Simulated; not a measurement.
# RbNaSb5: what a guessed cell relaxes into, part 3 of 3

Aim: relax a trial structure of RbNaSb5 and see where it ends.

DFT PBE, scalar-relativistic, plane waves, PAW. The steps go on from the part before.

**4. Full relaxation**

The end of the coarse run is made exact in the group found at a tolerance of 0.06 Å and reduced to its primitive cell.

Contents of input.yaml:

```yaml
crystal:
  lattice:
    - [4.5960789674, 0.0, 0.0]
    - [0.0, 4.5960789674, 0.0]
    - [0.0, 0.0, 10.9324300145]
  atoms:
    - { symbol: Rb, position: [0.0, 0.0, 0.5] }
    - { symbol: Na, position: [0.0, 0.0, 0.0] }
    - { symbol: Sb, position: [0.0, 0.5, 0.2203086781] }
    - { symbol: Sb, position: [0.0, 0.5, 0.7796913219] }
    - { symbol: Sb, position: [0.5, 0.0, 0.2203086781] }
    - { symbol: Sb, position: [0.5, 0.0, 0.7796913219] }
    - { symbol: Sb, position: [0.5, 0.5, 0.0] }
basis:
  ecutwfc: 420
kpoints:
  mp_grid: { grid: [8, 8, 4] }
hamiltonian:
  xc: pbe
scf:
  occupations: { method: gaussian, width: 0.1 }
output:
  forces: true
  stress: true
  eigenvalues: true
relax:
  adjacent_minimum: "off"
  f_tol: 0.01
  max_steps: 80
  cell: { stress_tol: 0.05 }
```

On the command line:

```bash
dft run input.yaml --threads 1 --pin off --max-ram 2048MiB --backend cpu --events-out ev --progress --plain --runs-dir out
```

The program printed:

```text
Warning: RAYON_NUM_THREADS=1 ignored (pool sized by the plan → 1); use --threads N
Engine: dft, x86_64-unknown-linux-gnu
Pseudopotentials: kind: paw
Pseudopotential: Rb, paw, valence charge 9, recommended cutoff 420 eV (normal), Rb.paw
Pseudopotential: Na, paw, valence charge 9, recommended cutoff 420 eV (normal), Na.paw
Pseudopotential: Sb, paw, valence charge 15, recommended cutoff 420 eV (normal), Sb.paw
Functional definition: PBE
  parameter kappa = 0.804
  parameter beta = 0.06672455060314922
  exchange = pbe_x(kappa = kappa, mu = beta*pi^2/3)
  correlation = pbe_c(beta = beta)
Crystal: 7 atoms, lattice volume = 230.936 Å³
Basis set: ecut = 420 eV, 4525 PW (Γ), exchange–correlation on 64×64×150 points (8 copies of the dense FFT grid, shifted against one another)
Bands: 56, of which v1, the nominal top of the filled ones, is band 47 counted from 1 (46 counted from 0)
Symmetry: 16 space group operations
Space group: P4/mmm (ITA 123), of the structure as read, at distance tolerance 6.1e-5 Å
k-points: 45 of 256
Non-local potential: Rb, projectors of the file, l = 0: 3, l = 1: 2, l = 2: 2
Non-local potential: Na, projectors of the file, l = 0: 3, l = 1: 2, l = 2: 1
Non-local potential: Sb, projectors of the file, l = 0: 2, l = 1: 2, l = 2: 2, l = 3: 2
PAW form: soft (Blöchl's): semilocal exchange-correlation on the pseudo side does not see the compensation charge
PAW one-centre angular grid: Rb, 110 points (default); XC on 64 Gauss nodes
PAW one-centre angular grid: Na, 110 points (default); XC on 64 Gauss nodes
PAW one-centre angular grid: Sb, 590 points (default); XC on 64 Gauss nodes
Initial density: superposition of atomic densities (neutral atoms: chi_scale 0, normalization atom), corrected by the library's trained network
Initial wavefunctions: pseudopotential atomic-orbital guess
Functional: x = pbe(κ = 0.804, μ = 0.2195149727645171), c = pbe(β = 0.06672455060314922)
SCF iter   1: F=—  HF=-37176.900167 eV  |F-HF|=—  |Δ(HF+E_count)|=         —  Δρ=1.63e-3  dr2=1.30e-2  ethr=1.77e-3  ⟨swp⟩=9.0  Hψ=10534  notcnv=0
preconditioner: auto → LDOS  [metal: Δε(μ)=0.019 eV  Ē_g=8.499 eV  σ=0.100 eV  W_gap=0.11  n_scr=56 (ndim 8)  ℏωp=14.0 eV  f_vac=0.102  D(μ)=3.81/eV (n_scr^D=18)  β→1.0]
SCF iter   2: F=—  HF=-37176.894954 eV  |F-HF|=—  |Δ(HF+E_count)|=   5.21e-3  Δρ=8.86e-4  dr2=1.78e-3  ethr=1.39e-5  ⟨swp⟩=2.0  Hψ=5002  notcnv=0  defer=3
SCF iter   3: F=—  HF=-37176.894608 eV  |F-HF|=—  |Δ(HF+E_count)|=   3.45e-4  Δρ=3.22e-4  dr2=2.66e-4  ethr=1.91e-6  ⟨swp⟩=2.0  Hψ=4460  notcnv=0  defer=3
SCF iter   4: F=—  HF=-37176.894527 eV  |F-HF|=—  |Δ(HF+E_count)|=   8.16e-5  Δρ=8.95e-5  dr2=3.79e-5  ethr=2.86e-7  ⟨swp⟩=2.0  Hψ=4412  notcnv=0  defer=3
SCF iter   5: F=—  HF=-37176.894525 eV  |F-HF|=—  |Δ(HF+E_count)|=   1.80e-6  Δρ=2.50e-5  dr2=2.30e-6  ethr=4.07e-8  ⟨swp⟩=2.0  Hψ=3903  notcnv=0  defer=3
SCF iter   6: F=-37176.894525 eV  HF=-37176.894525 eV  |F-HF|=1.88e-8  |Δ(HF+E_count)|=   1.19e-7  Δρ=6.96e-6  dr2=9.72e-8  ethr=1.08e-10  ⟨swp⟩=9.6  Hψ=14320  notcnv=0
SCF 1 converged in 6 iterations: F = -37176.894525 eV  dr2 = 9.72e-8
relax step   1: F+E_penalty+E_count = -37176.89452490 eV  Δ(F+E_penalty+E_count) = +0.000e0 eV  max|allowed force component| = 4.230e-3 eV/Å  Δτ_max = 0.0000 Å  P = +0.194 GPa  Ω = 230.936 Å³  (6 SCF iters, dr2 threshold 1.00e-7 eV, accepted)
Crystal: 7 atoms, lattice volume = 232.197 Å³
Basis set: ecut = 420 eV, 4541 PW (Γ), exchange–correlation on 64×64×150 points (8 copies of the dense FFT grid, shifted against one another)
Initial density: handed on by an earlier stage of this run
Initial wavefunctions: those handed on with the density
iter 1 solved again at ethr=4.83e-7 eV; its pass at ethr=3.10e-3 eV (dr2=4.50e-4 eV) is discarded
SCF iter   1: F=—  HF=-37176.895686 eV  |F-HF|=—  |Δ(HF+E_count)|=         —  Δρ=1.68e-4  dr2=3.53e-4  ethr=4.83e-7  ⟨swp⟩=3.0  Hψ=11901  notcnv=0
preconditioner: auto → LDOS  [metal: Δε(μ)=0.004 eV  Ē_g=8.487 eV  σ=0.100 eV  W_gap=0.02  n_scr=56 (ndim 8)  ℏωp=14.0 eV  f_vac=0.103  D(μ)=3.89/eV (n_scr^D=18)  β→1.0]
SCF iter   2: F=—  HF=-37176.895617 eV  |F-HF|=—  |Δ(HF+E_count)|=   6.82e-5  Δρ=7.50e-5  dr2=1.26e-5  ethr=3.80e-7  ⟨swp⟩=2.0  Hψ=3405  notcnv=0
SCF iter   3: F=—  HF=-37176.895617 eV  |F-HF|=—  |Δ(HF+E_count)|=   6.22e-7  Δρ=2.68e-5  dr2=1.42e-6  ethr=1.36e-8  ⟨swp⟩=2.0  Hψ=4625  notcnv=0
SCF iter   4: F=-37176.895616 eV  HF=-37176.895616 eV  |F-HF|=7.94e-8  |Δ(HF+E_count)|=   5.10e-7  Δρ=5.30e-6  dr2=1.60e-7  ethr=2.43e-10  ⟨swp⟩=7.8  Hψ=11763  notcnv=0
SCF 2 converged in 4 iterations: F = -37176.895616 eV  dr2 = 1.60e-7
relax step   2: F+E_penalty+E_count = -37176.89561615 eV  Δ(F+E_penalty+E_count) = -1.091e-3 eV  max|allowed force component| = 1.062e-2 eV/Å  Δτ_max = 0.0032 Å  P = +0.031 GPa  Ω = 232.197 Å³  energy of the carried Pulay correction = -1.631e-4 eV  (4 SCF iters, dr2 threshold 2.26e-7 eV, accepted)
Crystal: 7 atoms, lattice volume = 232.830 Å³
iter 1 solved again at ethr=1.84e-7 eV; its pass at ethr=3.10e-3 eV (dr2=1.71e-4 eV) is discarded
SCF iter   1: F=—  HF=-37176.895956 eV  |F-HF|=—  |Δ(HF+E_count)|=         —  Δρ=2.44e-4  dr2=1.84e-4  ethr=1.84e-7  ⟨swp⟩=3.0  Hψ=12193  notcnv=0
preconditioner: auto → LDOS  [metal: Δε(μ)=0.015 eV  Ē_g=8.489 eV  σ=0.100 eV  W_gap=0.08  n_scr=56 (ndim 8)  ℏωp=14.0 eV  f_vac=0.104  D(μ)=3.89/eV (n_scr^D=18)  β→1.0]
SCF iter   2: F=—  HF=-37176.895917 eV  |F-HF|=—  |Δ(HF+E_count)|=   3.84e-5  Δρ=1.30e-4  dr2=8.81e-5  ethr=1.84e-7  ⟨swp⟩=2.0  Hψ=4350  notcnv=0
SCF iter   3: F=—  HF=-37176.895898 eV  |F-HF|=—  |Δ(HF+E_count)|=   1.89e-5  Δρ=3.93e-5  dr2=4.42e-6  ethr=9.47e-8  ⟨swp⟩=2.0  Hψ=4347  notcnv=0
SCF iter   4: F=—  HF=-37176.895902 eV  |F-HF|=—  |Δ(HF+E_count)|=   3.37e-6  Δρ=5.93e-6  dr2=1.71e-7  ethr=4.75e-9  ⟨swp⟩=2.0  Hψ=4347  notcnv=0
SCF iter   5: F=-37176.895902 eV  HF=-37176.895902 eV  |F-HF|=5.28e-9  |Δ(HF+E_count)|=   4.60e-8  Δρ=1.94e-6  dr2=1.01e-8  ethr=2.78e-11  ⟨swp⟩=7.1  Hψ=10308  notcnv=0
SCF 3 converged in 5 iterations: F = -37176.895902 eV  dr2 = 1.01e-8
relax step   3: F+E_penalty+E_count = -37176.89590181 eV  Δ(F+E_penalty+E_count) = -2.857e-4 eV  max|allowed force component| = 4.059e-3 eV/Å  Δτ_max = 0.0081 Å  P = +0.006 GPa  Ω = 232.830 Å³  energy of the carried Pulay correction = -2.443e-4 eV  (5 SCF iters, dr2 threshold 2.58e-8 eV, accepted)
Initial wavefunctions: pseudopotential atomic-orbital guess (no wavefunctions were taken with the density)
iter 1 solved again at ethr=2.45e-7 eV; its pass at ethr=3.10e-3 eV (dr2=2.28e-4 eV) is discarded
SCF iter   1: F=—  HF=-37176.895566 eV  |F-HF|=—  |Δ(HF+E_count)|=         —  Δρ=6.87e-5  dr2=4.75e-7  ethr=2.45e-7  ⟨swp⟩=4.1  Hψ=17246  notcnv=0
preconditioner: auto → LDOS  [metal: Δε(μ)=0.016 eV  Ē_g=8.491 eV  σ=0.100 eV  W_gap=0.09  n_scr=56 (ndim 8)  ℏωp=14.0 eV  f_vac=0.104  D(μ)=3.88/eV (n_scr^D=18)  β→1.0]
SCF iter   2: F=—  HF=-37176.896131 eV  |F-HF|=—  |Δ(HF+E_count)|=   5.65e-4  Δρ=5.09e-6  dr2=2.29e-7  ethr=5.11e-10  ⟨swp⟩=3.0  Hψ=5239  notcnv=0
SCF iter   3: F=—  HF=-37176.896130 eV  |F-HF|=—  |Δ(HF+E_count)|=   5.16e-7  Δρ=2.56e-6  dr2=1.80e-8  ethr=2.46e-10  ⟨swp⟩=2.1  Hψ=3524  notcnv=0
SCF iter   4: F=—  HF=-37176.896131 eV  |F-HF|=—  |Δ(HF+E_count)|=   6.07e-7  Δρ=1.29e-6  dr2=3.73e-9  ethr=1.94e-11  ⟨swp⟩=2.2  Hψ=4631  notcnv=0
SCF iter   5: F=—  HF=-37176.896131 eV  |F-HF|=—  |Δ(HF+E_count)|=   3.42e-9  Δρ=2.22e-7  dr2=2.93e-10  ethr=4.01e-12  ⟨swp⟩=2.0  Hψ=4622  notcnv=0
SCF iter   6: F=-37176.896131 eV  HF=-37176.896131 eV  |F-HF|=1.46e-11  |Δ(HF+E_count)|=  8.73e-11  Δρ=1.06e-7  dr2=2.79e-11  ethr=1.00e-12  ⟨swp⟩=7.0  Hψ=9967  notcnv=0
SCF 4 converged in 6 iterations: F = -37176.896131 eV  dr2 = 2.79e-11
relax step   4: F+E_penalty+E_count = -37176.89613106 eV  Δ(F+E_penalty+E_count) = -2.292e-4 eV  max|allowed force component| = 4.056e-3 eV/Å  Δτ_max = 0.0000 Å  P = +0.005 GPa  Ω = 232.830 Å³  stress off target by 1.46e-2 GPa  SCF on the basis re-selected at this cell (its energy is not comparable with the rows above)  (6 SCF iters)
basis re-selected at this cell: Δ(F+E_penalty+E_count) = -2.292e-4 eV, ΔP = -0.001 GPa vs the last step (what re-selecting the basis moved, of the pressure what is left beyond the Pulay correction that the steps carried, after the strain that the cell walked since its last selection, with what the two solves' SCF thresholds leave and, on support functions, any second-order correction that the steps lacked; it is no measure of the basis error at this ecutwfc). This SCF's stress stands 1.46e-2 GPa from its target on what of the cell is left free (relax.cell.stress_tol is 5.00e-2 GPa) and its largest allowed force component is 4.06e-3 eV/Å (relax.f_tol is 1.00e-2 eV/Å): within both
SCF converged after 6 iterations
Free energy (F): -37176.896131 eV
Harris-Foulkes:  -37176.896131 eV  (|F-HF|=1.46e-11)
Internal energy: -37176.876715 eV  (E = F + TS)
E sigma→0 (E₀):  -37176.886423 eV
Entropy (-TS):   -0.019416 eV (-2.774 meV/atom)
Fermi energy:    7.552396 eV
--- Per-component energies (eV) ---
  E_band       = -1251.104906
  E_kinetic    = 1345.956870
  E_local      = -13084.466397  (includes V_loc(G=0)·N_el)
  E_nonlocal   = 2096.809526
  E_hartree    = 5801.265120
  E_xc         = -861.312235
  E_vxc        = -667.495564  (∫ρ·V_xc dr)
  E_paw        = -25755.262135  (= ΣΔE_a)
  E_vpaw       = -2544.439999  (= ΣTr[D̂ρ^β])
  E_aug_tail   = -0.000038  (compensation charges beyond the density's cutoff)
  E_ewald      = -6719.867426
  E_smearing   = -0.019416  (= −TS)
  E_closure    = 0.000000  (closes the sum)
  Σ components = -37176.896131   (vs F -37176.896131, Δ=0.00e0)
--- Forces (eV/Å), atoms counted from 1 ---
  atom   1  Rb     0.00000000    -0.00000000     0.00000000
  atom   2  Na    -0.00000000    -0.00000000     0.00000000
  atom   3  Sb     0.00000000     0.00000000     0.00405607
  atom   4  Sb     0.00000000     0.00000000    -0.00405607
  atom   5  Sb     0.00000000     0.00000000     0.00405607
  atom   6  Sb     0.00000000     0.00000000    -0.00405607
  atom   7  Sb     0.00000000     0.00000000     0.00000000
  max |Σ_I F_I| component: 4.34e-19 eV/Å
--- Stress (GPa, compression-positive) ---
        0.000086       0.000000       0.000000
        0.000000       0.000086       0.000000
        0.000000       0.000000       0.014595
  P = ⅓ Tr σ = 0.0049 GPa (0.049 kbar)
--- Band table (eV; the first three rows and the last of 45) ---
  k-point 0: bands = ["-44.8292", "-21.7766", "-21.7497", "-21.7497", "-21.6945", "-21.6845", "-21.4277", "-21.4273", "-21.3864", "-21.3852", "-21.3265", "-21.3264", "-21.3106", "-21.3106", "-21.3064", "-21.3064", "-21.2993", "-21.2987", "-21.2767", "-21.2767", "-21.2762", "-21.2762", "-21.2744", "-21.2744", "-21.2432", "-21.2426", "-20.2654", "-16.7594", "-16.7594", "-16.7516", "-4.4715", "-4.3586", "-4.3586", "-4.0857", "-3.1384", "-0.9478", "0.9205", "1.0428", "4.1477", "4.2533", "4.2533", "4.9066", "4.9066", "5.3796", "7.4144", "7.6062", "7.6062", "8.4781", "8.5834", "8.8737", "10.0753", "10.7431", "10.7431", "10.8366", "10.8366", "11.6359"]
  k-point 1: bands = ["-44.8292", "-21.7766", "-21.7497", "-21.7497", "-21.6945", "-21.6845", "-21.4277", "-21.4273", "-21.3864", "-21.3851", "-21.3265", "-21.3264", "-21.3106", "-21.3106", "-21.3064", "-21.3064", "-21.2992", "-21.2988", "-21.2767", "-21.2767", "-21.2762", "-21.2762", "-21.2744", "-21.2744", "-21.2432", "-21.2426", "-20.2654", "-16.7594", "-16.7594", "-16.7516", "-4.5093", "-4.3586", "-4.3586", "-3.9982", "-3.2125", "-0.9047", "0.9251", "1.0377", "3.9685", "4.2450", "4.2450", "4.9224", "4.9224", "5.6400", "7.4954", "7.5816", "7.5816", "8.1310", "8.4190", "9.2697", "10.1170", "10.7773", "10.7773", "10.8402", "10.8402", "11.7090"]
  k-point 2: bands = ["-44.8292", "-21.7766", "-21.7497", "-21.7497", "-21.6945", "-21.6845", "-21.4277", "-21.4273", "-21.3865", "-21.3851", "-21.3265", "-21.3264", "-21.3106", "-21.3106", "-21.3064", "-21.3064", "-21.2992", "-21.2988", "-21.2767", "-21.2767", "-21.2762", "-21.2762", "-21.2744", "-21.2744", "-21.2432", "-21.2426", "-20.2654", "-16.7594", "-16.7594", "-16.7516", "-4.5388", "-4.3586", "-4.3586", "-3.9061", "-3.2985", "-0.8623", "0.9300", "1.0322", "3.8266", "4.2370", "4.2370", "4.9380", "4.9380", "5.8803", "7.5572", "7.5572", "7.6083", "7.8930", "8.2313", "9.8222", "9.8316", "10.8119", "10.8119", "10.8418", "10.8418", "11.5236"]
  k-point 44: bands = ["-44.8291", "-21.7753", "-21.7477", "-21.7477", "-21.6953", "-21.6822", "-21.3733", "-21.3733", "-21.3731", "-21.3731", "-21.3510", "-21.3510", "-21.3504", "-21.3504", "-21.3206", "-21.3200", "-21.3012", "-21.3003", "-21.2869", "-21.2851", "-21.2675", "-21.2674", "-21.2524", "-21.2524", "-21.2512", "-21.2512", "-20.2554", "-16.7623", "-16.7623", "-16.7503", "-4.4861", "-4.4861", "-4.3255", "-1.8358", "-1.3597", "-1.3597", "-1.1076", "-1.1076", "2.3661", "3.1378", "3.2163", "4.2010", "4.2788", "4.2788", "6.6292", "6.6292", "7.8750", "9.3639", "9.3639", "9.5705", "10.7672", "10.7822", "12.3382", "12.4652", "12.4680", "12.5211"]
--- Relaxed structure (3 steps of the walk, 3 accepted, 1 SCFs on fresh bases) ---
  F+E_penalty+E_count = -37176.89613106 eV   max|allowed force component| = 4.056e-3 eV/Å   (the final SCF, on the basis selected at the relaxed cell)
  cell:  # Å, volume = 232.8302 Å³
    - [4.600345829494445, 4.057793499793956e-35, 0.0]
    - [4.057793499793956e-35, 4.600345829494445, 0.0]
    - [0.0, 0.0, 11.001662280346554]
  atoms:
    - { symbol: Rb, position: [-2.71252024121442e-36, 1.6368656628018054e-37, 0.5] }
    - { symbol: Na, position: [-4.209083132918928e-37, -1.6368656628018052e-37, -1.7001090272009772e-20] }
    - { symbol: Sb, position: [-7.482814458522545e-37, 0.5, 0.21927514888424757] }
    - { symbol: Sb, position: [-7.482814458522545e-37, 0.5, 0.7807248511157524] }
    - { symbol: Sb, position: [0.5, 4.09216415700451e-37, 0.21927514888424757] }
    - { symbol: Sb, position: [0.5, -6.547462651207226e-37, 0.7807248511157524] }
    - { symbol: Sb, position: [0.5, 0.5, -1.7001090272009772e-20] }
```

It took 2.7 min on 1 thread of Intel Xeon Platinum 8375C at 2.90GHz (Ice Lake), shared host; peak memory 0.76 GiB.

Relaxation path:

| step | energy from step 1 (eV/cell) | largest force component (eV/Å) | pressure (GPa) | volume (Å³) |
| --- | --- | --- | --- | --- |
| 1 | 0.0000 | 0.0042 | 0.19 | 230.94 |
| 2 | -0.0011 | 0.0106 | 0.03 | 232.20 |
| 3 | -0.0014 | 0.0041 | 0.01 | 232.83 |
| 4 | -0.0016 | 0.0041 | 0.00 | 232.83 |

Step 1 is the start. Step 4 repeats the geometry before it on a plane-wave basis chosen anew for that cell, so its energy need not be comparable with the rows above.

|  | before | after | change |
| --- | --- | --- | --- |
| a (Å) | 4.596 | 4.600 | +0.1 % |
| b (Å) | 4.596 | 4.600 | +0.1 % |
| c (Å) | 10.932 | 11.002 | +0.6 % |
| volume (Å³/atom) | 32.99 | 33.26 | +0.8 % |
| shortest distance (Å) | 3.250 | 3.253 | +0.1 % |
| space group (0.01 Å) | P4/mmm | P4/mmm | same |

The run keeps the 16 symmetry operations of the start, so it could not have lowered the symmetry.

**5. A further run, with the input changed**

Contents of input.yaml:

```yaml
crystal:
  lattice:
    - [4.6003458295, 0.0, 0.0]
    - [0.0, 4.6003458295, 0.0]
    - [0.0, 0.0, 11.0016622803]
  atoms:
    - { symbol: Rb, position: [0.0, 0.0, 0.5] }
    - { symbol: Na, position: [0.0, 0.0, 0.0] }
    - { symbol: Sb, position: [0.0, 0.5, 0.2192751489] }
    - { symbol: Sb, position: [0.0, 0.5, 0.7807248511] }
    - { symbol: Sb, position: [0.5, 0.0, 0.2192751489] }
    - { symbol: Sb, position: [0.5, 0.0, 0.7807248511] }
    - { symbol: Sb, position: [0.5, 0.5, 0.0] }
basis:
  ecutwfc: 420
kpoints:
  mp_grid: { grid: [1, 1, 1] }
hamiltonian:
  xc: pbe
scf:
  occupations: { method: gaussian, width: 0.1 }
  max_iter: 100
output:
  forces: true
  eigenvalues: true
  stress: true
```

On the command line:

```bash
dft run input.yaml --threads 1 --pin off --max-ram 2048MiB --backend cpu --events-out ev --progress --plain --runs-dir out
```

The program printed, cut to the lines that bear on the results:

```text
Warning: RAYON_NUM_THREADS=1 ignored (pool sized by the plan → 1); use --threads N
[...]
[... 5 set-up lines as earlier in the session ...]
[...]
Crystal: 7 atoms, lattice volume = 232.830 Å³
[...]
  atom   3  Sb    -0.00000000    -0.00000000     0.43526023
  atom   4  Sb    -0.00000000    -0.00000000    -0.43526023
  atom   5  Sb     0.00000000     0.00000000     0.43526023
  atom   6  Sb    -0.00000000     0.00000000    -0.43526023
  atom   7  Sb    -0.00000000     0.00000000     0.00000000
[...]
--- Stress (GPa, compression-positive) ---
        8.322885      -0.000000      -0.000000
       -0.000000       8.322885      -0.000000
       -0.000000      -0.000000       1.452074
  P = ⅓ Tr σ = 6.0326 GPa (60.326 kbar)
--- Band table (eV) ---
[...]
```

It took 2.2 s on 1 thread of Intel Xeon Platinum 8375C at 2.90GHz (Ice Lake), shared host; peak memory 0.39 GiB.

**6. Checking the result**

The run converged and reported no error. That alone doesn't make the input a sound one.

In the input, kpoints.mp_grid.grid is [1, 1, 1]. One k-point can't sample the Brillouin zone of so small a cell.

To undo it: set kpoints.mp_grid.grid to [8, 8, 4].

| run | ending | energy change | pressure (GPa) | gap (eV) | force (eV/Å) | cycles | time |
| --- | --- | --- | --- | --- | --- | --- | --- |
| step 4 | converged | 0 | 0.0 | 0.00 | 0.00 | - | 2.7 min |
| altered | converged | +774.3 meV/atom | 6.0 | 0.00 | 0.44 | 14 | 2.2 s |

Changing the k-point mesh moves the energy by +774.3 meV/atom, and the pressure goes from 0.0 to 6.0 GPa and the largest force goes from 0.00 to 0.44 eV/Å. The energy is not variational in the mesh, so the sign tells nothing.

**7. What came out**

The summary covers parts 1 to 3. Changes of volume or cell count from the first structure of part 1.

```
                              quantity                                                                       value
symmetry at the end (tolerance 0.05 Å)                                                space group P4/mmm (No. 123)
                     conventional cell  a = 4.600 Å, b = 4.600 Å, c = 11.002 Å, α = 90.00°, β = 90.00°, γ = 90.00°
                                volume                                                               33.26 Å³/atom
              energy over the elements                                                               -0.10 eV/atom
                       gap on the mesh                                                                none (metal)
```

**Reading.** The space group P4/mmm (No. 123) is kept, and the volume per atom grows by 22.4 % from the first guess. It lies below the elements, which doesn't yet make it stable: competing phases were not computed in this session. No finished test with a distortion of lower symmetry is shown, so the end may be a saddle point. Spin-orbit coupling is left out for Sb.
